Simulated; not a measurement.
# The selenium atom (triplet): the correlation ladder, def2-SVP

How much of the correlation energy of the selenium atom (triplet) does each wave-function method recover here?

Program: an electronic-structure code, Gaussian basis. Level of theory: def2-SVP, core rule «outside noble gas», up to 14 orbitals frozen. These are calculated values, not measurements.

The runs, in order: UHF; CCSD(T) on ROHF; CCSD(T) on UHF; BCCD(T) on ROHF; CISD; CCSDT(Q) on ROHF; CCSDT(Q) on UHF; CISDTQ; CCSDTQ on ROHF; CCSDTQ on UHF; CASSCF and MRCISD+Q, 6 electrons in 4 orbitals; CASSCF and MRCISD+Q(relaxed), 6 electrons in 4 orbitals; CASSCF and NEVPT4(SD), 6 electrons in 4 orbitals; CASSCF and NEVPT2, 6 electrons in 4 orbitals.

### 1 The atom

A free atom, in its lowest state of this spin that the program finds. No spin-orbit coupling is included. The filled d shell of Se may be among the frozen orbitals whatever the setting's name suggests; the logs give the count.

1 atom, charge 0, spin multiplicity 3.

In the tables R marks a restricted open-shell determinant and U an unrestricted one; 'valence' is the active space of 6 electrons in 4 orbitals; energies count from the table's Hartree-Fock row.

### 2 UHF

in.yaml

```yaml
crystal:
  periodic: [false, false, false]
  atoms:
    - {symbol: Se, position_ang: [0.000000, 0.000000, 0.000000]}
basis:
  gaussian: {orbitals: def2-SVP}
magnetization: {spin_polarized: true, initial_magnetization: 2}
hamiltonian: {xc: hf}
output: {orbitals: {seedname: orbitals}}
```

On the command line:

```sh
dft run in.yaml --threads 1 --pin off --events-out ev --progress --plain --max-ram 2393MiB
```

Standard output:

```text
Functional definition: HF
  name "HF"
  cite "Fock, Z. Phys. 61, 126 (1930) doi:10.1007/BF01340294"
  parent pbe
  exchange = exact_x
  correlation = 0
221 factors; integrals over basis functions are off by at most 1.3e-3 eV
mean field evaluation 1: about -65294.3739 eV, gradient 4.0e0 eV
mean field evaluation 2: about -65294.3743 eV, gradient 4.0e0 eV
mean field evaluation 4: about -65294.5290 eV, gradient 3.7e-1 eV
mean field evaluation 8: about -65294.5303 eV, gradient 5.4e-4 eV
mean field evaluation 16: about -65294.5302 eV, gradient 6.3e-2 eV
mean field evaluation 32: about -65294.5303 eV, gradient 3.7e-2 eV
mean field -65294.53028612 eV, -2399.5297297928 hartree, gradient 1.3e-5 eV, S^2 2.006864; 0 other end points of the search recorded, 0 dependent functions left out
reference -65294.53028612 eV, -2399.5297297928 hartree; 18, 16 occupied and 14, 16 virtual orbitals, 221 factors
Total energy: -65294.53028612 eV, -2399.5297297928 hartree
```

It took 1.3 s on 1 thread of Intel Xeon Platinum 8375C at 2.90GHz, shared host.

From the report: ⟨S²⟩ of the determinant 2.007 (pure triplet: 2.00).

### 3 CCSD(T) on ROHF

in.yaml

```yaml
crystal:
  periodic: [false, false, false]
  atoms:
    - {symbol: Se, position_ang: [0.000000, 0.000000, 0.000000]}
basis:
  gaussian: {orbitals: def2-SVP}
magnetization: {spin_polarized: false, initial_magnetization: 2}
correlation: {method: ccsd_t, electrons: outside_noble_gas}
```

Launched as before.

Standard output, cut to the lines that bear on the results:

```text
Functional definition: HF
  name "HF"
  cite "Fock, Z. Phys. 61, 126 (1930) doi:10.1007/BF01340294"
  parent pbe
[...]
221 factors; integrals over basis functions are off by at most 1.3e-3 eV
[...]
mean field -65294.42722408 eV, -2399.5259423325 hartree, gradient 2.6e-6 eV, S^2 2.000000; 4 other end points of the search recorded, 0 dependent functions left out
14 core orbitals not correlated: weight in the atoms' cores, before any rotation towards them, 1.000 or more for the frozen orbitals, at most 0.000 for the correlated occupied ones
reference -65294.42722408 eV, -2399.5259423325 hartree; 4, 2 occupied and 14, 16 virtual orbitals, 221 factors
second order -2.07580486 eV of doubles, -0.06402340 eV of singles
cycle   1  -2.46984796 eV  change   -3.3e-1 eV  update   3.5e-2
[...]
cycle   8  -2.55423281 eV  change   -2.0e-6 eV  update   4.0e-7
perturbative correction -0.03449643 eV, -0.0012677204 hartree
Total energy: -65297.01595332 eV, -2399.6210763774 hartree
```

Wall time 0.6 s (1 thread of Intel Xeon Platinum 8375C at 2.90GHz, shared host).

From the report: correlation -2.5887 eV; T1 0.012; largest double amplitude 0.05.

### 4 CCSD(T) on UHF

in.yaml

```yaml
crystal:
  periodic: [false, false, false]
  atoms:
    - {symbol: Se, position_ang: [0.000000, 0.000000, 0.000000]}
basis:
  gaussian: {orbitals: def2-SVP}
magnetization: {spin_polarized: true, initial_magnetization: 2}
correlation: {method: ccsd_t, electrons: outside_noble_gas}
```

Same command.

Standard output, cut to the lines that bear on the results:

```text
Functional definition: HF
  name "HF"
  cite "Fock, Z. Phys. 61, 126 (1930) doi:10.1007/BF01340294"
  parent pbe
[...]
221 factors; integrals over basis functions are off by at most 1.3e-3 eV
[...]
mean field -65294.53028612 eV, -2399.5297297928 hartree, gradient 2.1e-6 eV, S^2 2.006864; 4 other end points of the search recorded, 0 dependent functions left out
14 core orbitals not correlated: weight in the atoms' cores, before any rotation towards them, 1.000 or more for the frozen orbitals, at most 0.000 for the correlated occupied ones
reference -65294.53028612 eV, -2399.5297297928 hartree; 4, 2 occupied and 14, 16 virtual orbitals, 221 factors
second order -2.02347482 eV of doubles, -0.00000000 eV of singles
cycle   1  -2.36181310 eV  change   -3.4e-1 eV  update   3.8e-2
[...]
cycle   8  -2.46125547 eV  change   -2.4e-6 eV  update   4.2e-7
perturbative correction -0.03269164 eV, -0.0012013955 hartree
Total energy: -65297.02423323 eV, -2399.6213806586 hartree
```

It took 0.54 s on 1 thread of Intel Xeon Platinum 8375C at 2.90GHz, shared host.

From the report: ⟨S²⟩ of the determinant 2.007 (pure triplet: 2.00); correlation -2.4939 eV; T1 0.007; largest double amplitude 0.05.

### 5 BCCD(T) on ROHF

in.yaml

```yaml
crystal:
  periodic: [false, false, false]
  atoms:
    - {symbol: Se, position_ang: [0.000000, 0.000000, 0.000000]}
basis:
  gaussian: {orbitals: def2-SVP}
magnetization: {spin_polarized: false, initial_magnetization: 2}
correlation: {method: bccd_t, electrons: outside_noble_gas}
```

Launched as before.

Standard output, cut to the lines that bear on the results:

```text
Functional definition: HF
  name "HF"
  cite "Fock, Z. Phys. 61, 126 (1930) doi:10.1007/BF01340294"
  parent pbe
[...]
221 factors; integrals over basis functions are off by at most 1.3e-3 eV
[...]
mean field -65294.42722408 eV, -2399.5259423325 hartree, gradient 2.6e-6 eV, S^2 2.000000; 4 other end points of the search recorded, 0 dependent functions left out
14 core orbitals not correlated: weight in the atoms' cores, before any rotation towards them, 1.000 or more for the frozen orbitals, at most 0.000 for the correlated occupied ones
reference -65294.42722408 eV, -2399.5259423325 hartree; 4, 2 occupied and 14, 16 virtual orbitals, 221 factors
second order -2.07580486 eV of doubles, -0.06402340 eV of singles
cycle   1  -2.47096591 eV  change   -3.3e-1 eV  update   3.5e-2
[...]
cycle   7  -2.55543850 eV  change    2.8e-6 eV  update   3.1e-6
perturbative correction -0.03352438 eV, -0.0012319982 hartree
Total energy: -65297.01618695 eV, -2399.6210849634 hartree
```

Run time: 0.63 s. Hardware: 1 thread of Intel Xeon Platinum 8375C at 2.90GHz, shared host.

From the report: correlation -2.5890 eV; largest double amplitude 0.05.

### 6 CISD

Changes to in.yaml since step 5:

```diff
@@ -7,2 +7,2 @@
 magnetization: {spin_polarized: false, initial_magnetization: 2}
-correlation: {method: bccd_t, electrons: outside_noble_gas}
+correlation: {active_space: {ras: {orbitals: [2, 2, 14], electrons: 6, max_holes: 2, max_particles: 2}, fixed_orbitals: true}}
```

The command is unchanged.

Standard output:

```text
Functional definition: HF
  name "HF"
  cite "Fock, Z. Phys. 61, 126 (1930) doi:10.1007/BF01340294"
  parent pbe
  exchange = exact_x
  correlation = 0
221 factors; integrals over basis functions are off by at most 1.3e-3 eV
mean field evaluation 1: about -65294.3369 eV, gradient 3.7e0 eV
mean field evaluation 2: about -65294.3370 eV, gradient 3.7e0 eV
mean field evaluation 4: about -65294.4270 eV, gradient 4.7e-1 eV
mean field evaluation 8: about -65294.4272 eV, gradient 7.2e-5 eV
mean field evaluation 16: about -65294.4272 eV, gradient 5.6e-5 eV
mean field evaluation 32: about -65294.4272 eV, gradient 2.2e-4 eV
mean field -65294.42722408 eV, -2399.5259423325 hartree, gradient 2.6e-6 eV, S^2 2.000000; 3 other end points of the search recorded, 0 dependent functions left out
reference -65294.42722408 eV, -2399.5259423325 hartree; 18, 16 occupied and 14, 16 virtual orbitals, 221 factors
state -65296.92762119 eV, -2399.6178302315 hartree
Total energy: -65296.92762119 eV, -2399.6178302315 hartree
```

Wall time 0.66 s (1 thread of Intel Xeon Platinum 8375C at 2.90GHz, shared host).

From the report: 984 determinants.

### 7 CCSDT(Q) on ROHF

in.yaml

```yaml
crystal:
  periodic: [false, false, false]
  atoms:
    - {symbol: Se, position_ang: [0.000000, 0.000000, 0.000000]}
basis:
  gaussian: {orbitals: def2-SVP}
magnetization: {spin_polarized: false, initial_magnetization: 2}
correlation: {method: ccsdt_q, electrons: outside_noble_gas}
```

The command is unchanged.

Standard output, cut to the lines that bear on the results:

```text
Functional definition: HF
  name "HF"
  cite "Fock, Z. Phys. 61, 126 (1930) doi:10.1007/BF01340294"
  parent pbe
[...]
283 factors; integrals over basis functions are off by at most 4.8e-8 eV
[...]
mean field -65294.42722429 eV, -2399.5259423403 hartree, gradient 9.9e-7 eV, S^2 2.000000; 4 other end points of the search recorded, 0 dependent functions left out
[...]
14 core orbitals not correlated: weight in the atoms' cores, before any rotation towards them, 1.000 or more for the frozen orbitals, at most 0.000 for the correlated occupied ones
reference -65294.42722429 eV, -2399.5259423403 hartree; 4, 2 occupied and 14, 16 virtual orbitals, 283 factors
second order -2.07596887 eV of doubles, -0.06402392 eV of singles
cycle   1  -2.46999236 eV  change   -3.3e-1 eV  update   3.8e-2
[...]
cycle   9  -2.59574352 eV  change   -5.6e-7 eV  update   4.6e-7
perturbative correction -0.00235315 eV, -0.0000864768 hartree
Total energy: -65297.02532097 eV, -2399.6214206322 hartree
```

Run time: 1.8 s. Hardware: 1 thread of Intel Xeon Platinum 8375C at 2.90GHz, shared host.

From the report: correlation -2.5981 eV; T1 0.012; largest double amplitude 0.06.

### 8 CCSDT(Q) on UHF

in.yaml

```yaml
crystal:
  periodic: [false, false, false]
  atoms:
    - {symbol: Se, position_ang: [0.000000, 0.000000, 0.000000]}
basis:
  gaussian: {orbitals: def2-SVP}
magnetization: {spin_polarized: true, initial_magnetization: 2}
correlation: {method: ccsdt_q, electrons: outside_noble_gas}
```

Same command.

Standard output, cut to the lines that bear on the results:

```text
Functional definition: HF
  name "HF"
  cite "Fock, Z. Phys. 61, 126 (1930) doi:10.1007/BF01340294"
  parent pbe
[...]
283 factors; integrals over basis functions are off by at most 4.8e-8 eV
[...]
mean field -65294.53028722 eV, -2399.5297298330 hartree, gradient 4.0e-6 eV, S^2 2.006864; 4 other end points of the search recorded, 0 dependent functions left out
14 core orbitals not correlated: weight in the atoms' cores, before any rotation towards them, 1.000 or more for the frozen orbitals, at most 0.000 for the correlated occupied ones
reference -65294.53028722 eV, -2399.5297298330 hartree; 4, 2 occupied and 14, 16 virtual orbitals, 283 factors
second order -2.02363546 eV of doubles, -0.00000000 eV of singles
cycle   1  -2.36195705 eV  change   -3.4e-1 eV  update   4.0e-2
[...]
cycle   9  -2.50056800 eV  change   -6.6e-7 eV  update   5.5e-7
perturbative correction -0.00223046 eV, -0.0000819679 hartree
Total energy: -65297.03308568 eV, -2399.6217059801 hartree
```

It took 1.7 s on 1 thread of Intel Xeon Platinum 8375C at 2.90GHz, shared host.

From the report: ⟨S²⟩ of the determinant 2.007 (pure triplet: 2.00); correlation -2.5028 eV; T1 0.007; largest double amplitude 0.06.

### 9 CISDTQ

in.yaml

```yaml
crystal:
  periodic: [false, false, false]
  atoms:
    - {symbol: Se, position_ang: [0.000000, 0.000000, 0.000000]}
basis:
  gaussian: {orbitals: def2-SVP}
magnetization: {spin_polarized: false, initial_magnetization: 2}
correlation: {active_space: {ras: {orbitals: [2, 2, 14], electrons: 6, max_holes: 4, max_particles: 4}, fixed_orbitals: true}}
```

Launched as before.

Standard output:

```text
Functional definition: HF
  name "HF"
  cite "Fock, Z. Phys. 61, 126 (1930) doi:10.1007/BF01340294"
  parent pbe
  exchange = exact_x
  correlation = 0
221 factors; integrals over basis functions are off by at most 1.3e-3 eV
mean field evaluation 1: about -65294.3369 eV, gradient 3.7e0 eV
mean field evaluation 2: about -65294.3370 eV, gradient 3.7e0 eV
mean field evaluation 4: about -65294.4270 eV, gradient 4.7e-1 eV
mean field evaluation 8: about -65294.4272 eV, gradient 7.2e-5 eV
mean field evaluation 16: about -65294.4272 eV, gradient 5.6e-5 eV
mean field evaluation 32: about -65294.4272 eV, gradient 2.2e-4 eV
mean field -65294.42722408 eV, -2399.5259423325 hartree, gradient 2.6e-6 eV, S^2 2.000000; 3 other end points of the search recorded, 0 dependent functions left out
reference -65294.42722408 eV, -2399.5259423325 hartree; 18, 16 occupied and 14, 16 virtual orbitals, 221 factors
state -65297.02465586 eV, -2399.6213961899 hartree
Total energy: -65297.02465586 eV, -2399.6213961899 hartree
```

Run time: 1.4 s. Hardware: 1 thread of Intel Xeon Platinum 8375C at 2.90GHz, shared host.

From the report: 33,828 determinants.

[end of part 1 of 2]
